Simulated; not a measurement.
# W3O: rattled cells, part 2 of 2

This session takes W3O and sets out to see what random moves of the atoms cost.

DFT PBEsol, scalar-relativistic, plane waves, PAW. Earlier steps stand in the parts before.

**7. rms move = 0.571 Å**

The input, input.yaml:

```yaml
crystal:
  lattice:
    - [4.9665784158, -0.1506539069, 0.0261594543]
    - [-0.1506539069, 4.5658424709, -0.0458073908]
    - [0.0261594543, -0.0458073908, 4.8110404075]
  atoms:
    - { symbol: W, position: [0.5173732564, 0.7540478109, 0.0469227951] }
    - { symbol: W, position: [0.0970225833, 0.5075585368, 0.7018638305] }
    - { symbol: W, position: [0.2862435997, 0.0793602664, 0.4474167523] }
    - { symbol: W, position: [0.5368738429, 0.2877433025, 0.0658038795] }
    - { symbol: W, position: [0.0164808805, 0.5440207508, 0.2294610805] }
    - { symbol: W, position: [0.599330357, 0.0174901049, 0.6377638998] }
    - { symbol: O, position: [0.472104648, 0.3980455868, 0.4962292442] }
    - { symbol: O, position: [-0.0254291679, -0.0882663591, -0.1254614818] }
basis:
  ecutwfc: 420
kpoints:
  mp_grid: { grid: [8, 8, 8] }
hamiltonian:
  xc: pbesol
scf:
  occupations: { method: gaussian, width: 0.15 }
output:
  forces: true
  stress: true
  eigenvalues: true
  write_density: true
  write_potential: true
  elf: true
  volumetric_format: npy
```

The run is started by

```console
> dft run input.yaml --threads 2 --pin off --max-ram 5120MiB --backend cpu --events-out ev --progress --plain --runs-dir out
```

Standard output:

```text
Warning: RAYON_NUM_THREADS=2 ignored (pool sized by the plan → 2); use --threads N
Engine: dft, x86_64-unknown-linux-gnu
Pseudopotentials: kind: paw
Pseudopotential: W, paw, valence charge 14, recommended cutoff 420 eV (normal), W.paw
Pseudopotential: O, paw, valence charge 6, recommended cutoff 420 eV (normal), O.paw
Functional definition: PBEsol
  exchange = pbesol_x
  correlation = pbesol_c
Crystal: 8 atoms, lattice volume = 108.976 Å³
Basis set: ecut = 420 eV, 2133 PW (Γ), exchange–correlation on 72×64×72 points (8 copies of the dense FFT grid, shifted against one another)
Bands: 58, of which v1, the nominal top of the filled ones, is band 48 counted from 1 (47 counted from 0)
Symmetry: 1 space group operations
Space group: P1 (ITA 1), of the structure as read, at distance tolerance 4.8e-5 Å
k-points: 260 of 512 (time reversal used)
Non-local potential: W, projectors of the file, l = 0: 3, l = 1: 2, l = 2: 2, l = 3: 1
Non-local potential: O, projectors of the file, l = 0: 2, l = 1: 2, l = 2: 1
PAW form: soft (Blöchl's): semilocal exchange-correlation on the pseudo side does not see the compensation charge
PAW frozen core: W, regenerated for the run's functional, and the local potential with it (the file was generated under x = pbe(κ = 0.804, μ = 0.2195149727645171), c = pbe(β = 0.06672455060314922))
PAW frozen core: O, regenerated for the run's functional, and the local potential with it (the file was generated under x = pbe(κ = 0.804, μ = 0.2195149727645171), c = pbe(β = 0.06672455060314922))
PAW one-centre angular grid: W, 590 points (default); XC on 64 Gauss nodes
PAW one-centre angular grid: O, 110 points (default); XC on 64 Gauss nodes
Initial density: superposition of atomic densities (neutral atoms: chi_scale 0, normalization atom), corrected by the library's trained network
Initial wavefunctions: pseudopotential atomic-orbital guess
Functional: x = pbesol(κ = 0.804, μ = 0.12345679012345678), c = pbesol(β = 0.046)
SCF iter   1: F=—  HF=-62637.822710 eV  |F-HF|=—  |Δ(HF+E_count)|=         —  Δρ=2.77e-2  dr2=8.37e-1  ethr=1.77e-3  ⟨swp⟩=5.8  Hψ=56961  notcnv=0
preconditioner: auto → Kerker (q_TF=auto, 2.671 Å⁻¹)  [metal: Δε(μ)=0.004 eV  Ē_g=7.274 eV  σ=0.150 eV  W_gap=0.01  n_scr=30 (ndim 8)  ℏωp=24.6 eV  f_vac=0.000  D(μ)=5.71/eV (n_scr^D=56)]
SCF iter   2: F=—  HF=-62637.706825 eV  |F-HF|=—  |Δ(HF+E_count)|=   1.16e-1  Δρ=1.32e-2  dr2=2.24e-1  ethr=8.72e-4  ⟨swp⟩=1.3  Hψ=17505  notcnv=0  defer=16
SCF iter   3: F=—  HF=-62637.667891 eV  |F-HF|=—  |Δ(HF+E_count)|=   3.89e-2  Δρ=2.09e-3  dr2=6.71e-3  ethr=2.33e-4  ⟨swp⟩=2.0  Hψ=20025  notcnv=0  defer=16
SCF iter   4: F=—  HF=-62637.666959 eV  |F-HF|=—  |Δ(HF+E_count)|=   9.31e-4  Δρ=5.23e-4  dr2=5.01e-4  ethr=6.99e-6  ⟨swp⟩=2.3  Hψ=20367  notcnv=0  defer=16
SCF iter   5: F=—  HF=-62637.666872 eV  |F-HF|=—  |Δ(HF+E_count)|=   8.68e-5  Δρ=1.34e-4  dr2=2.81e-5  ethr=5.21e-7  ⟨swp⟩=2.0  Hψ=19243  notcnv=0  defer=16
SCF iter   6: F=—  HF=-62637.666862 eV  |F-HF|=—  |Δ(HF+E_count)|=   9.76e-6  Δρ=3.90e-5  dr2=2.97e-6  ethr=2.93e-8  ⟨swp⟩=2.0  Hψ=21179  notcnv=0  defer=583
SCF iter   7: F=—  HF=-62637.666862 eV  |F-HF|=—  |Δ(HF+E_count)|=   4.05e-7  Δρ=1.24e-5  dr2=2.30e-7  ethr=3.09e-9  ⟨swp⟩=2.0  Hψ=20119  notcnv=0  defer=586
SCF iter   8: F=-62637.666862 eV  HF=-62637.666862 eV  |F-HF|=1.14e-8  |Δ(HF+E_count)|=   4.52e-8  Δρ=3.28e-6  dr2=2.06e-8  ethr=1.04e-10  ⟨swp⟩=15.8  Hψ=107164  notcnv=0
SCF 1 converged in 8 iterations: F = -62637.666862 eV  dr2 = 2.06e-8
SCF converged after 8 iterations
Free energy (F): -62637.666862 eV
Harris-Foulkes:  -62637.666862 eV  (|F-HF|=1.14e-8)
Internal energy: -62637.601241 eV  (E = F + TS)
E sigma→0 (E₀):  -62637.634052 eV
Entropy (-TS):   -0.065621 eV (-8.203 meV/atom)
Fermi energy:    20.560944 eV
--- Per-component energies (eV) ---
  E_band       = -546.186193
  E_kinetic    = 3120.225328
  E_local      = -5420.322633  (includes V_loc(G=0)·N_el)
  E_nonlocal   = 147.103808
  E_hartree    = 2045.116330
  E_xc         = -1748.969043
  E_vxc        = -1634.442107  (∫ρ·V_xc dr)
  E_paw        = -50934.720204  (= ΣΔE_a)
  E_vpaw       = -848.986201  (= ΣTr[D̂ρ^β])
  E_aug_tail   = 0.004350  (compensation charges beyond the density's cutoff)
  E_ewald      = -9847.440505
  E_core_change = 1.401329  (= ΣΔE_core)
  E_smearing   = -0.065621  (= −TS)
  E_closure    = 0.000000  (closes the sum)
  Σ components = -62637.666862   (vs F -62637.666862, Δ=0.00e0)
--- Forces (eV/Å), atoms counted from 1 ---
  atom   1  W      0.13201253     3.14014363     2.76620500
  atom   2  W     -0.10285699     3.53303569     2.95738403
  atom   3  W    -30.84178820    -8.89489290   -11.25702282
  atom   4  W      1.31641337    -0.94797548    -0.68365214
  atom   5  W     -1.23057940     0.56500400    -1.74278102
  atom   6  W     26.56153362    -7.08498712     5.70021865
  atom   7  O      4.80494073    10.85754414     2.33849340
  atom   8  O     -0.63961220    -1.16779808    -0.07883756
  max |Σ_I F_I| component: 7.39e-5 eV/Å
--- Stress (GPa, compression-positive) ---
       68.885530      -3.513707      25.779116
       -3.513707      81.133805      -4.442887
       25.779117      -4.442887      70.387367
  P = ⅓ Tr σ = 73.4689 GPa (734.689 kbar)
--- Band table (eV; the first three rows and the last of 260) ---
  k-point 0: bands = ["-54.1916", "-53.5524", "-53.1666", "-52.9494", "-52.6118", "-52.4674", "-22.0777", "-19.8557", "-19.1718", "-18.9281", "-18.7397", "-18.0318", "-17.9175", "-17.7053", "-17.6485", "-17.2673", "-17.1102", "-16.9943", "-16.8554", "-16.6402", "-16.4271", "-16.3373", "-15.4220", "-14.4255", "-0.9908", "1.4146", "11.2054", "11.5684", "12.5507", "13.5977", "13.7852", "14.0824", "14.8219", "15.0885", "15.6122", "15.9119", "16.6590", "17.0390", "17.1079", "17.6076", "18.0858", "18.4510", "18.5189", "19.3044", "19.4326", "19.6204", "19.9387", "20.3155", "20.5275", "21.2114", "21.8843", "21.9538", "22.5651", "23.0179", "23.2676", "23.7596", "24.2706", "24.5640"]
  k-point 1: bands = ["-54.1897", "-53.5494", "-53.1720", "-52.9524", "-52.6102", "-52.4658", "-22.0774", "-19.8692", "-19.1760", "-18.8750", "-18.6916", "-18.0345", "-17.9181", "-17.7003", "-17.6308", "-17.2798", "-17.1649", "-16.9966", "-16.8651", "-16.6168", "-16.4437", "-16.3867", "-15.4203", "-14.4262", "-0.9785", "1.4182", "11.1880", "11.4804", "12.6083", "13.5321", "13.8094", "14.1310", "14.8144", "15.1964", "15.6058", "15.8961", "16.6318", "16.9914", "17.2400", "17.5993", "18.0846", "18.4784", "18.6044", "19.1826", "19.4468", "19.7912", "20.0698", "20.3631", "20.5728", "21.2057", "21.7082", "22.0042", "22.4327", "22.9592", "23.3435", "23.5368", "24.3667", "24.5239"]
  k-point 2: bands = ["-54.1851", "-53.5421", "-53.1849", "-52.9597", "-52.6068", "-52.4617", "-22.0767", "-19.8982", "-19.1941", "-18.7324", "-18.5471", "-18.0524", "-17.9011", "-17.7321", "-17.5914", "-17.3339", "-17.2328", "-16.9939", "-16.8797", "-16.6441", "-16.5904", "-16.3714", "-15.4162", "-14.4280", "-0.9490", "1.4266", "11.1388", "11.3317", "12.6848", "13.4476", "13.8590", "14.1992", "14.7317", "15.2778", "15.7150", "15.9382", "16.6015", "17.0182", "17.4359", "17.6697", "18.0882", "18.4815", "18.8382", "19.0268", "19.5338", "19.9686", "20.2618", "20.5340", "20.7460", "21.1629", "21.5011", "21.8300", "22.4344", "22.7477", "23.2469", "23.4519", "24.2159", "24.5812"]
  k-point 259: bands = ["-54.1767", "-53.5326", "-53.0560", "-52.9767", "-52.7818", "-52.4255", "-22.0605", "-19.2715", "-18.7749", "-18.6447", "-18.2177", "-18.1124", "-17.8308", "-17.7606", "-17.4842", "-17.4643", "-17.3686", "-17.2338", "-16.9705", "-16.9129", "-16.7940", "-16.5789", "-16.1259", "-14.4358", "-0.8069", "1.5036", "11.0658", "11.5101", "12.6803", "13.8727", "14.2355", "14.7421", "15.0908", "15.3266", "16.3179", "16.5689", "16.9997", "17.1483", "17.7223", "17.9479", "18.5349", "18.6465", "18.8529", "19.3637", "19.6172", "19.7029", "20.2537", "20.3705", "20.6067", "20.9455", "21.4610", "21.6997", "21.8814", "22.2487", "22.8156", "23.1786", "23.5349", "23.9361"]
```

Run time: 97 s. Hardware: 2 threads of Intel Xeon at 2.70GHz, shared host; peak memory 1.2 GiB.

Density in a lattice plane of the grid's cell (edges 4.57 and 4.81 Å, at 0.517 of the third edge), which holds W.

Values in e/Å³, 12 rows by 12 columns:
```
0.63 0.67 1.27 2.27 2.04 0.97 0.57 0.88 2.30 3.43 2.54 1.02
0.86 0.79 0.69 0.56 0.40 0.29 0.27 0.32 0.50 0.77 0.85 0.84
2.87 2.33 0.99 0.43 0.27 0.21 0.17 0.18 0.24 0.39 0.76 1.89
5.06 4.36 1.60 0.54 0.56 0.59 0.36 0.18 0.16 0.28 1.00 3.58
4.81 4.05 1.52 0.99 2.32 3.19 1.52 0.37 0.15 0.22 0.90 3.33
2.34 1.99 0.99 1.39 4.51 6.33 3.03 0.55 0.15 0.19 0.50 1.42
0.78 0.82 0.63 0.95 2.64 3.56 1.65 0.38 0.14 0.17 0.30 0.52
0.45 0.51 0.48 0.54 0.79 0.83 0.48 0.23 0.18 0.23 0.29 0.36
0.41 0.49 0.72 1.16 1.13 0.63 0.37 0.34 0.54 0.79 0.63 0.43
0.53 0.73 2.37 4.45 4.46 2.26 0.78 0.99 2.75 4.08 2.97 1.04
0.70 1.13 4.17 4.67 4.90 3.79 1.32 2.15 4.96 4.60 5.14 2.28
0.70 0.98 3.45 5.25 5.20 3.02 1.12 2.10 4.93 4.91 5.03 2.09
```
Columns run along the first of these edges and rows up along the second, over one cell in 12 and 12 even steps from the bottom left corner. Atoms in the plane (fractional): W at (0.75, 0.05), W at (0.29, 0.07).

ELF in the same plane.

Ten even steps from '0' (0.07) to '9' (0.85):
```
4434677775433467767643
4443344432333345666444
3334332111233222344443
3333443211122223455443
6654332110001123444456
7775311222210012222477
6676212567652100112577
6675225899996300002577
6664237988998510012467
5543247876899610012345
3332247877998510012333
3432236899996300123333
4433223577753100122333
4443211122221001112233
4432233321111112332223
3333567775322246776322
3335776787532468877643
3346741267533576335763
3347740157533674003774
3336764577533676225763
```
Columns run along the first of these edges and rows up along the second, over one cell in 22 and 20 even steps from the bottom left corner. Atoms in the plane (fractional): W at (0.75, 0.05), W at (0.29, 0.07).

Both are smooth fields of the valence electrons: close to the nuclei they are not physical.

The highest ELF values outside the cores: 0.87 beside O, off the lines to its neighbours, 0.6 Å from O; 0.81 in the shell around O, 0.6 Å from O; 0.60 on the W–W line, 1.5 Å from W.

**8. At rms move = 0.318 Å**

The input, input.yaml:

```yaml
crystal:
  lattice:
    - [4.5469645408, -0.2025294467, 0.104255163]
    - [-0.2025294467, 4.9763538545, -0.1758846915]
    - [0.104255163, -0.1758846915, 4.3684205225]
  atoms:
    - { symbol: W, position: [0.4623183923, 0.7681880483, -0.0512775162] }
    - { symbol: W, position: [0.0176467736, 0.4725818196, 0.6875163616] }
    - { symbol: W, position: [0.2670394958, 0.0378463439, 0.5322489054] }
    - { symbol: W, position: [0.5093204056, 0.2245847453, -0.0727978177] }
    - { symbol: W, position: [-0.0258712289, 0.5248987529, 0.2761893949] }
    - { symbol: W, position: [0.7773632326, -0.0092616188, 0.5606658826] }
    - { symbol: O, position: [0.5355444813, 0.5327750935, 0.5142722525] }
    - { symbol: O, position: [-0.0433615523, -0.0516131846, 0.0531825369] }
basis:
  ecutwfc: 420
kpoints:
  mp_grid: { grid: [8, 8, 8] }
hamiltonian:
  xc: pbesol
scf:
  occupations: { method: gaussian, width: 0.15 }
output:
  forces: true
  stress: true
  eigenvalues: true
```

The run is started by

```console
> dft run input.yaml --threads 2 --pin off --max-ram 5120MiB --backend cpu --events-out ev --progress --plain --runs-dir out
```

Standard output, cut to the lines that bear on the results:

```text
[...]
SCF converged after 7 iterations
Free energy (F): -62639.299031 eV
[...]
E sigma→0 (E₀):  -62639.269211 eV
Entropy (-TS):   -0.059639 eV (-7.455 meV/atom)
Fermi energy:    23.309956 eV
[...]
--- Forces (eV/Å), atoms counted from 1 ---
  atom   1  W      0.75173368    -4.41464273     4.18557065
  atom   2  W      3.04900312    -0.84800455    22.15837383
  atom   3  W      0.24837951    -2.41942148    -8.39498631
  atom   4  W     -0.18152331     9.60823686    10.78929339
  atom   5  W     -3.24429066     3.22155566   -22.19507450
  atom   6  W     -0.37785858    -4.52136439    -6.50955336
  atom   7  O      0.10810911    -0.06008412    -0.28291893
  atom   8  O     -0.35354461    -0.56621706     0.24922654
[...]
--- Stress (GPa, compression-positive) ---
       81.074041       0.661193      10.088942
        0.661194      63.263742       3.626413
       10.088942       3.626414     117.815577
  P = ⅓ Tr σ = 87.3845 GPa (873.845 kbar)
--- Band table (eV; the first three rows and the last of 260) ---
[...]
```

It took 51 s on 2 threads of Intel Xeon at 2.70GHz, shared host; peak memory 1.2 GiB.

**9. The scan collected**

All points in order; energies are free energies above the reference cell:

```tsv
rms move (Å)	ΔE (meV/atom)	largest force (eV/Å)	shortest distance (Å)	pressure (GPa)
0.000	0.0	0.00	2.42	0.0
0.230	137.5	6.48	2.22	9.1
0.239	250.0	6.08	2.17	39.2
0.318	1251.9	22.66	1.86	87.4
0.502	865.2	19.60	1.54	50.7
0.571	1455.9	34.02	1.69	73.5
```

**10. What came out**

What follows sums up all 2 parts.

| quantity | value |
| --- | --- |
| costliest cell | 1455.9 meV/atom at an rms move of 0.571 Å |

**Reading.** The cost runs from 137.5 to 1455.9 meV/atom. Energy over the square of the rms move lies between 2.6 and 12.4 eV/Å² per atom; a harmonic solid under isotropic random moves would keep it roughly constant, while strain and close contacts change it. The runs treat W without spin-orbit coupling. The final runs have no spin polarisation, so a magnetic state may lie lower. Where forces pass 15 eV/Å atoms stand far too close, the PAW spheres overlap strongly and those numbers are rough.
